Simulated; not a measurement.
# AlBrH4OSi: one molecule under many settings

How do the results and run time of AlBrH4OSi respond when the settings are drawn wide?

Computed with an electronic-structure code, Gaussian basis. Level: the settings change from run to run.

## (1) The relaxed structure

The geometry comes from an earlier relaxation with PBE0-D4 in a triple-zeta def2 set; it is a stationary point, not always the lowest conformer.

SMILES `[OH][Al]([SiH3])[Br]`, 8 atoms, charge 0, spin multiplicity 1.

Atoms are counted from 1 here; the program's logs count them from 0.

Bond lengths: O1–Al2 1.687 Å, O1–H5 0.957 Å, Al2–Si3 2.432 Å, Al2–Br4 2.266 Å, Si3–H6 1.489 Å, Si3–H7 1.487 Å, Si3–H8 1.488 Å. Angles: Al2–O1–H5 124.0°, O1–Al2–Si3 120.7°, O1–Al2–Br4 118.7°, Si3–Al2–Br4 120.7°, Al2–Si3–H6 109.7°, Al2–Si3–H7 111.9°, Al2–Si3–H8 109.8°, H6–Si3–H7 108.7°, H6–Si3–H8 107.9°, H7–Si3–H8 108.8°.

## (2) revPBE0/x2c-TZVPPall

Set apart from the defaults: density fitting with def2-universal-jkfit, finite nuclei, a point charge of 0.50 e beside it, high accuracy.

File in.yaml:

```yaml
crystal:
  periodic: [false, false, false]
  atoms:
    - {symbol: O, position_ang: [0.914805, 1.338982, -1.543232]}
    - {symbol: Al, position_ang: [-0.213953, 0.278533, -0.873246]}
    - {symbol: Si, position_ang: [0.111080, -0.631126, 1.358484]}
    - {symbol: Br, position_ang: [-2.042418, -0.275265, -2.091666]}
    - {symbol: H, position_ang: [0.832238, 1.728390, -2.413166]}
    - {symbol: H, position_ang: [-0.968148, -0.142738, 2.260561]}
    - {symbol: H, position_ang: [1.425205, -0.236944, 1.932122]}
    - {symbol: H, position_ang: [0.033390, -2.116933, 1.314245]}
basis:
  gaussian: {orbitals: x2c-TZVPPall, fitting: {mean_field: def2-universal-jkfit}, nuclear_model: gaussian, point_charges: [{charge: 0.50, position_ang: [4.559, 0.399, 0.730]}]}
hamiltonian: {xc: {name: revPBE0}}
accuracy: high
```

Run with:

```sh
$ dft run in.yaml --threads 4 --pin off --events-out ev --progress --plain --max-ram 10444MiB
```

Output:

```text
Functional definition: revPBE0
  name "revPBE0"
  cite "Zhang & Yang, Phys. Rev. Lett. 80, 890 (1998) doi:10.1103/PhysRevLett.80.890"
  cite "Adamo & Barone, J. Chem. Phys. 110, 6158 (1999) doi:10.1063/1.478522"
  cite "Perdew, Burke & Ernzerhof, Phys. Rev. Lett. 77, 3865 (1996) doi:10.1103/PhysRevLett.77.3865"
  parameter a = 0.25
  parameter kappa = 1.245
  parameter beta = 0.06672455060314922
  exchange = (1 - a)*pbe_x(kappa = kappa, mu = beta*pi^2/3) + a*exact_x
  correlation = pbe_c(beta = beta)
671 factors; integrals over basis functions are off by at most 1.1e0 eV
mean field evaluation 1: about -87527.4952 eV, gradient 5.8e1 eV
mean field evaluation 2: about -87507.6035 eV, gradient 1.1e2 eV
mean field evaluation 4: about -87533.1151 eV, gradient 3.9e0 eV
mean field evaluation 8: about -87533.1447 eV, gradient 7.7e-2 eV
mean field evaluation 16: about -87533.1447 eV, gradient 1.3e-6 eV
mean field -87533.14467226 eV, -3216.7837346092 hartree, gradient 1.1e-8 eV, S^2 0.000000; 0 other end points of the search recorded, 0 dependent functions left out
reference -87533.14467620 eV, -3216.7837347539 hartree; 37, 37 occupied and 182, 182 virtual orbitals, 671 factors
Total energy: -87533.14467620 eV, -3216.7837347539 hartree
Relativity: scalar
```

It took 3.6 s on 4 threads of AMD EPYC 7B13, shared host; peak memory 0.45 GiB.

## (3) LC-wPBE/def2-mTZVP

This run has unrestricted orbitals.

in.yaml, as its differences from that of step 2:

```diff
@@ -12,4 +12,4 @@
 basis:
-  gaussian: {orbitals: x2c-TZVPPall, fitting: {mean_field: def2-universal-jkfit}, nuclear_model: gaussian, point_charges: [{charge: 0.50, position_ang: [4.559, 0.399, 0.730]}]}
-hamiltonian: {xc: {name: revPBE0}}
-accuracy: high
+  gaussian: {orbitals: def2-mTZVP}
+magnetization: {spin_polarized: true, initial_magnetization: 0}
+hamiltonian: {xc: {name: LC-wPBE}}
```

Launched as before.

Output:

```text
Functional definition: LC-wPBE
  name "LC-wPBE"
  cite "Vydrov & Scuseria, J. Chem. Phys. 125, 234109 (2006) doi:10.1063/1.2409292"
  cite "Heyd & Scuseria, J. Chem. Phys. 120, 7274 (2004) doi:10.1063/1.1668634"
  cite "Ernzerhof & Perdew, J. Chem. Phys. 109, 3313 (1998) doi:10.1063/1.476928"
  cite "Perdew, Burke & Ernzerhof, Phys. Rev. Lett. 77, 3865 (1996) doi:10.1103/PhysRevLett.77.3865"
  parent pbe
  parameter omega = 0.4/bohr
  exchange = pbe_x_sr(omega) + exact_x_lr(omega)
  correlation = pbe_c
1139 factors; their error is unknown
413 factors; integrals over basis functions are off by at most 1.5e-5 eV
mean field evaluation 1: about -86616.4496 eV, gradient 3.9e1 eV
mean field evaluation 2: about -86614.3596 eV, gradient 4.8e1 eV
mean field evaluation 4: about -86621.5960 eV, gradient 7.5e-1 eV
mean field evaluation 8: about -86621.5584 eV, gradient 1.8e-2 eV
mean field -86621.55835433 eV, -3183.2835553205 hartree, gradient 2.2e-5 eV, S^2 0.000000; 0 other end points of the search recorded, 0 dependent functions left out
reference -86621.55835434 eV, -3183.2835553208 hartree; 37, 37 occupied and 79, 79 virtual orbitals, 1139 factors
Total energy: -86621.55835434 eV, -3183.2835553208 hartree
```

Wall time 2 s (4 threads of AMD EPYC 7B13, shared host); peak memory 0.3 GiB.

⟨S²⟩ 0.000.

## (4) PBE-QIDH/def2-SVPD

This run has high accuracy.

in.yaml, as its differences from that of step 3:

```diff
@@ -12,4 +12,5 @@
 basis:
-  gaussian: {orbitals: def2-mTZVP}
-magnetization: {spin_polarized: true, initial_magnetization: 0}
-hamiltonian: {xc: {name: LC-wPBE}}
+  gaussian: {orbitals: def2-SVPD}
+hamiltonian: {xc: {name: PBE-QIDH}}
+accuracy: high
+output: {forces: true}
```

Same command.

Output:

```text
Functional definition: PBE-QIDH
  name "PBE-QIDH"
  cite "Brémond, Sancho-García, Pérez-Jiménez & Adamo, J. Chem. Phys. 141, 031101 (2014) doi:10.1063/1.4890314"
  cite "Perdew, Burke & Ernzerhof, Phys. Rev. Lett. 77, 3865 (1996) doi:10.1103/PhysRevLett.77.3865"
  parameter a = 3^(-1/3)
  parameter c = 1/3
  exchange = (1 - a)*pbe_x + a*exact_x
  correlation = (1 - c)*pbe_c + c*(mp2_os + mp2_ss)
2707 factors; integrals over basis functions are off by at most 4.6e-9 eV
mean field evaluation 1: about -86580.9455 eV, gradient 4.4e1 eV
mean field evaluation 2: about -86580.9782 eV, gradient 4.4e1 eV
mean field evaluation 4: about -86584.6603 eV, gradient 2.6e0 eV
mean field evaluation 8: about -86584.6891 eV, gradient 3.9e-2 eV
mean field evaluation 16: about -86584.6891 eV, gradient 2.8e-5 eV
mean field -86584.68911457 eV, -3181.9286357502 hartree, gradient 2.1e-8 eV, S^2 0.000000; 0 other end points of the search recorded, 0 dependent functions left out
20 core orbitals not correlated: weight in the atoms' cores, before any rotation towards them, 1.000 or more for the frozen orbitals, at most 0.000 for the correlated occupied ones
reference -86584.68911617 eV, -3181.9286358091 hartree; 17, 17 occupied and 107, 107 virtual orbitals, 2707 factors
second order -18.48141718 eV of doubles, -0.00000000 eV of singles
the calculation of the forces begins
Total energy: -86590.84958857 eV, -3182.1550289939 hartree
Atom 0 at     0.914805     1.338982    -1.543232 Å, force     0.299981     0.387832    -0.386844 eV/Å
Atom 1 at    -0.213953     0.278533    -0.873246 Å, force    -0.379393    -0.397020     0.304415 eV/Å
Atom 2 at     0.111080    -0.631126     1.358484 Å, force    -0.000867    -0.030012     0.058554 eV/Å
Atom 3 at    -2.042418    -0.275265    -2.091666 Å, force     0.006400     0.006386    -0.003226 eV/Å
Atom 4 at     0.832238     1.728390    -2.413166 Å, force     0.083310     0.012341     0.079385 eV/Å
Atom 5 at    -0.968148    -0.142738     2.260561 Å, force     0.015948    -0.005497    -0.019930 eV/Å
Atom 6 at     1.425205    -0.236944     1.932122 Å, force    -0.026444     0.000496    -0.028195 eV/Å
Atom 7 at     0.033390    -2.116933     1.314245 Å, force     0.001065     0.025473    -0.004158 eV/Å
Dipole moment:     0.107323     0.079248    -0.024532 e Å
```

Wall time 18 s (4 threads of AMD EPYC 7B13, shared host); peak memory 0.75 GiB.

Largest force 0.628 eV/Å, dipole 0.65 D.

## (5) HSE06/def2-TZVPP

Set apart from the defaults: D4 dispersion, relativity set to scalar.

in.yaml, as its differences from that of step 4:

```diff
@@ -12,5 +12,4 @@
 basis:
-  gaussian: {orbitals: def2-SVPD}
-hamiltonian: {xc: {name: PBE-QIDH}}
-accuracy: high
+  gaussian: {orbitals: def2-TZVPP}
+hamiltonian: {xc: {name: HSE06}, dispersion: d4, pseudopotentials: {relativity: scalar}}
 output: {forces: true}
```

Launched as before.

Output:

```text
Functional definition: HSE06
  name "HSE06"
  cite "Heyd, Scuseria & Ernzerhof, J. Chem. Phys. 118, 8207 (2003) doi:10.1063/1.1564060"
  cite "Krukau, Vydrov, Izmaylov & Scuseria, J. Chem. Phys. 125, 224106 (2006) doi:10.1063/1.2404663"
  cite "Heyd & Scuseria, J. Chem. Phys. 120, 7274 (2004) doi:10.1063/1.1668634"
  cite "Ernzerhof & Perdew, J. Chem. Phys. 109, 3313 (1998) doi:10.1063/1.476928"
  cite "Perdew, Burke & Ernzerhof, Phys. Rev. Lett. 77, 3865 (1996) doi:10.1103/PhysRevLett.77.3865"
  parent pbe
  parameter a = 0.25
  parameter omega = 0.11/bohr
  # The whole range is PBE's own exchange, as in plane waves. The composition of these papers is wPBEh.
  exchange = pbe_x - a*pbe_x_sr(omega) + a*exact_x_sr(omega)
  correlation = pbe_c
1391 factors; their error is unknown
108 factors; integrals over basis functions are off by at most 1.1e-6 eV
mean field evaluation 1: about -87314.4463 eV, gradient 5.9e1 eV
mean field evaluation 2: about -87285.9626 eV, gradient 1.3e2 eV
mean field evaluation 4: about -87320.2959 eV, gradient 5.8e0 eV
mean field evaluation 8: about -87320.3673 eV, gradient 1.3e-1 eV
mean field evaluation 16: about -87320.8391 eV, gradient 2.8e-4 eV
mean field -87320.83914783 eV, -3208.9816504921 hartree, gradient 1.2e-5 eV, S^2 0.000000; 0 other end points of the search recorded, 0 dependent functions left out
the calculation of the forces begins
reference -87320.83919291 eV, -3208.9816521486 hartree; 37, 37 occupied and 182, 182 virtual orbitals, 1391 factors
Total energy: -87320.98314460 eV, -3208.9869422758 hartree
Relativity: scalar
Atom 0 at     0.914805     1.338982    -1.543232 Å, force    -0.029098     0.013364    -0.062120 eV/Å
Atom 1 at    -0.213953     0.278533    -0.873246 Å, force    -0.050483    -0.007961    -0.049497 eV/Å
Atom 2 at     0.111080    -0.631126     1.358484 Å, force     0.004278    -0.003936     0.012420 eV/Å
Atom 3 at    -2.042418    -0.275265    -2.091666 Å, force     0.069579     0.020161     0.050241 eV/Å
Atom 4 at     0.832238     1.728390    -2.413166 Å, force     0.010883    -0.034812     0.081251 eV/Å
Atom 5 at    -0.968148    -0.142738     2.260561 Å, force     0.019400    -0.009008    -0.018512 eV/Å
Atom 6 at     1.425205    -0.236944     1.932122 Å, force    -0.025795    -0.005851    -0.013627 eV/Å
Atom 7 at     0.033390    -2.116933     1.314245 Å, force     0.001236     0.028042    -0.000157 eV/Å
Dipole moment:     0.113305     0.087019    -0.032025 e Å
```

Run time: 4.1 s. Hardware: 4 threads of AMD EPYC 7B13, shared host; peak memory 0.71 GiB.

Largest force 0.089 eV/Å, dipole 0.70 D.

## (6) CAM-B3LYP/def2-SVP

Set apart from the defaults: D4 dispersion, the search for lower states set to full.

in.yaml, as its differences from that of step 5:

```diff
@@ -12,4 +12,5 @@
 basis:
-  gaussian: {orbitals: def2-TZVPP}
-hamiltonian: {xc: {name: HSE06}, dispersion: d4, pseudopotentials: {relativity: scalar}}
+  gaussian: {orbitals: def2-SVP}
+hamiltonian: {xc: {name: CAM-B3LYP}, dispersion: d4}
+scf: {lower_state_search: full}
 output: {forces: true}
```

The command is unchanged.

Output:

```text
Functional definition: CAM-B3LYP
  name "CAM-B3LYP"
  cite "Yanai, Tew & Handy, Chem. Phys. Lett. 393, 51 (2004) doi:10.1016/j.cplett.2004.06.011"
  cite "Iikura, Tsuneda, Yanai & Hirao, J. Chem. Phys. 115, 3540 (2001) doi:10.1063/1.1383587"
  cite "Becke, Phys. Rev. A 38, 3098 (1988) doi:10.1103/PhysRevA.38.3098"
  cite "Lee, Yang & Parr, Phys. Rev. B 37, 785 (1988) doi:10.1103/PhysRevB.37.785"
  cite "Vosko, Wilk & Nusair, Can. J. Phys. 58, 1200 (1980) doi:10.1139/p80-159"
  parameter alpha = 0.19
  parameter beta = 0.46
  parameter omega = 0.33/bohr
  parameter ac = 0.81
  # Exact exchange under (alpha + beta erf(omega r))/r, Becke's under what is left of 1/r.
  exchange = (1 - alpha - beta)*b88_x + beta*b88_x_sr(omega) + alpha*exact_x + beta*exact_x_lr(omega)
  correlation = (1 - ac)*vwn5_c + ac*lyp_c
964 factors; integrals over basis functions are off by at most 1.1e-3 eV
332 factors; integrals over basis functions are off by at most 9.1e-6 eV
mean field evaluation 1: about -86619.6878 eV, gradient 5.1e1 eV
mean field evaluation 2: about -86619.7160 eV, gradient 5.1e1 eV
mean field evaluation 4: about -86624.4516 eV, gradient 3.9e0 eV
mean field evaluation 8: about -86624.4979 eV, gradient 3.8e-1 eV
mean field evaluation 16: about -86624.4981 eV, gradient 5.0e-5 eV
mean field -86624.49810740 eV, -3183.3915892534 hartree, gradient 5.0e-5 eV, S^2 0.000000; 0 other end points of the search recorded, 0 dependent functions left out
the calculation of the forces begins
reference -86624.49824056 eV, -3183.3915941467 hartree; 37, 37 occupied and 65, 65 virtual orbitals, 964 factors
Total energy: -86624.65703297 eV, -3183.3974296603 hartree
Atom 0 at     0.914805     1.338982    -1.543232 Å, force     0.027221    -0.036023     0.106715 eV/Å
Atom 1 at    -0.213953     0.278533    -0.873246 Å, force    -0.133916    -0.194840     0.209509 eV/Å
Atom 2 at     0.111080    -0.631126     1.358484 Å, force    -0.014574     0.059734    -0.134124 eV/Å
Atom 3 at    -2.042418    -0.275265    -2.091666 Å, force     0.038168     0.019964     0.011758 eV/Å
Atom 4 at     0.832238     1.728390    -2.413166 Å, force     0.077382     0.174343    -0.247033 eV/Å
Atom 5 at    -0.968148    -0.142738     2.260561 Å, force    -0.027739     0.011024     0.035002 eV/Å
Atom 6 at     1.425205    -0.236944     1.932122 Å, force     0.031694     0.011806     0.010347 eV/Å
Atom 7 at     0.033390    -2.116933     1.314245 Å, force     0.001764    -0.046008     0.007826 eV/Å
Dipole moment:     0.115051     0.122193    -0.097644 e Å
```

It took 1.8 s on 4 threads of AMD EPYC 7B13, shared host; peak memory 0.27 GiB.

Largest force 0.316 eV/Å, dipole 0.93 D.

[end of part 1 of 2]
